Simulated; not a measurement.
**HfBi3O: what a guessed cell relaxes into**

Aim: relax a trial structure of HfBi3O and see where it ends.

Computed with an electronic-structure code (DFT PBE, scalar-relativistic, plane waves, PAW, unless a step's input says otherwise).

## (1) The starting structure

Symmetry: Pm-3m, No. 221, cubic system. The conventional cell has a = 4.713 Å, b = 4.713 Å, c = 4.713 Å, α = 90.00°, β = 90.00°, γ = 90.00°. Hf (site symmetry m-3m) is surrounded by 6 Bi at 2.36 Å. Bi (site symmetry 4/mmm) is surrounded by 2 Hf at 2.36 Å and 8 Bi at 3.33 Å and 4 O at 3.33 Å. O (site symmetry m-3m) is surrounded by 12 Bi at 3.33 Å.

Structure file:

```cif
data_structure
_symmetry_space_group_name_H-M 'Pm-3m'
_symmetry_Int_Tables_number 221
_cell_length_a 4.7132
_cell_length_b 4.7132
_cell_length_c 4.7132
_cell_angle_alpha 90.000
_cell_angle_beta 90.000
_cell_angle_gamma 90.000
_cell_volume 104.70
loop_
_atom_site_label
_atom_site_type_symbol
_atom_site_symmetry_multiplicity
_atom_site_Wyckoff_symbol
_atom_site_fract_x
_atom_site_fract_y
_atom_site_fract_z
_atom_site_occupancy
Hf1 Hf 1 a 0.00000 0.00000 0.00000 1
Bi1 Bi 3 d 0.50000 0.00000 0.00000 1
O1 O 1 b 0.50000 0.50000 0.50000 1
```

A structure generator made this guess: species swapped into a database cell of RbCuBr3 (Pm-3m, No. 221), with O on the Rb sites, Hf on the Cu sites and Bi on the Br sites. Its size is a rough estimate.

## (2) Probe: one point on a coarse mesh

File input.yaml:

```yaml
crystal:
  lattice:
    - [4.71320532, 0.0, 0.0]
    - [0.0, 4.71320532, 0.0]
    - [0.0, 0.0, 4.71320532]
  atoms:
    - { symbol: Hf, position: [0.0, 0.0, 0.0] }
    - { symbol: Bi, position: [0.5, 0.0, 0.0] }
    - { symbol: Bi, position: [0.0, 0.5, 0.0] }
    - { symbol: Bi, position: [0.0, 0.0, 0.5] }
    - { symbol: O, position: [0.5, 0.5, 0.5] }
basis:
  ecutwfc: 420
kpoints:
  mp_grid: { grid: [4, 4, 4] }
hamiltonian:
  xc: pbe
scf:
  occupations: { method: gaussian, width: 0.1 }
  lower_state_search: "off"
output:
  forces: true
  stress: true
  eigenvalues: true
```

Run with:

```console
dft run input.yaml --threads 1 --pin off --max-ram 2560MiB --backend cpu --events-out ev --progress --plain --runs-dir out
```

What it wrote, cut to the lines that bear on the results:

```text
[...]
SCF converged after 10 iterations
Free energy (F): -53464.143631 eV
[...]
E sigma→0 (E₀):  -53464.137253 eV
Entropy (-TS):   -0.012756 eV (-2.551 meV/atom)
Fermi energy:    14.981577 eV
[...]
--- Forces (eV/Å), atoms counted from 1 ---
  atom   1  Hf     0.00000000     0.00000000     0.00000000
  atom   2  Bi     0.00000000    -0.00000000    -0.00000000
  atom   3  Bi     0.00000000    -0.00000000     0.00000000
  atom   4  Bi     0.00000000     0.00000000    -0.00000000
  atom   5  O      0.00000000     0.00000000    -0.00000000
[...]
--- Stress (GPa, compression-positive) ---
       59.538771       0.000000       0.000000
        0.000000      59.538771       0.000000
        0.000000       0.000000      59.538771
  P = ⅓ Tr σ = 59.5388 GPa (595.388 kbar)
--- Band table (eV; the first three rows and the last of 10) ---
[...]
```

It took 3.7 s on 1 thread of Arm Neoverse V2, shared host; peak memory 0.38 GiB.

Read-out: pressure 59.5 GPa, largest force 0.00 eV/Å, gap on this mesh none (metal). A guess like this is first relaxed loosely on the coarse mesh.

(Part 1 of 3 ends here.)
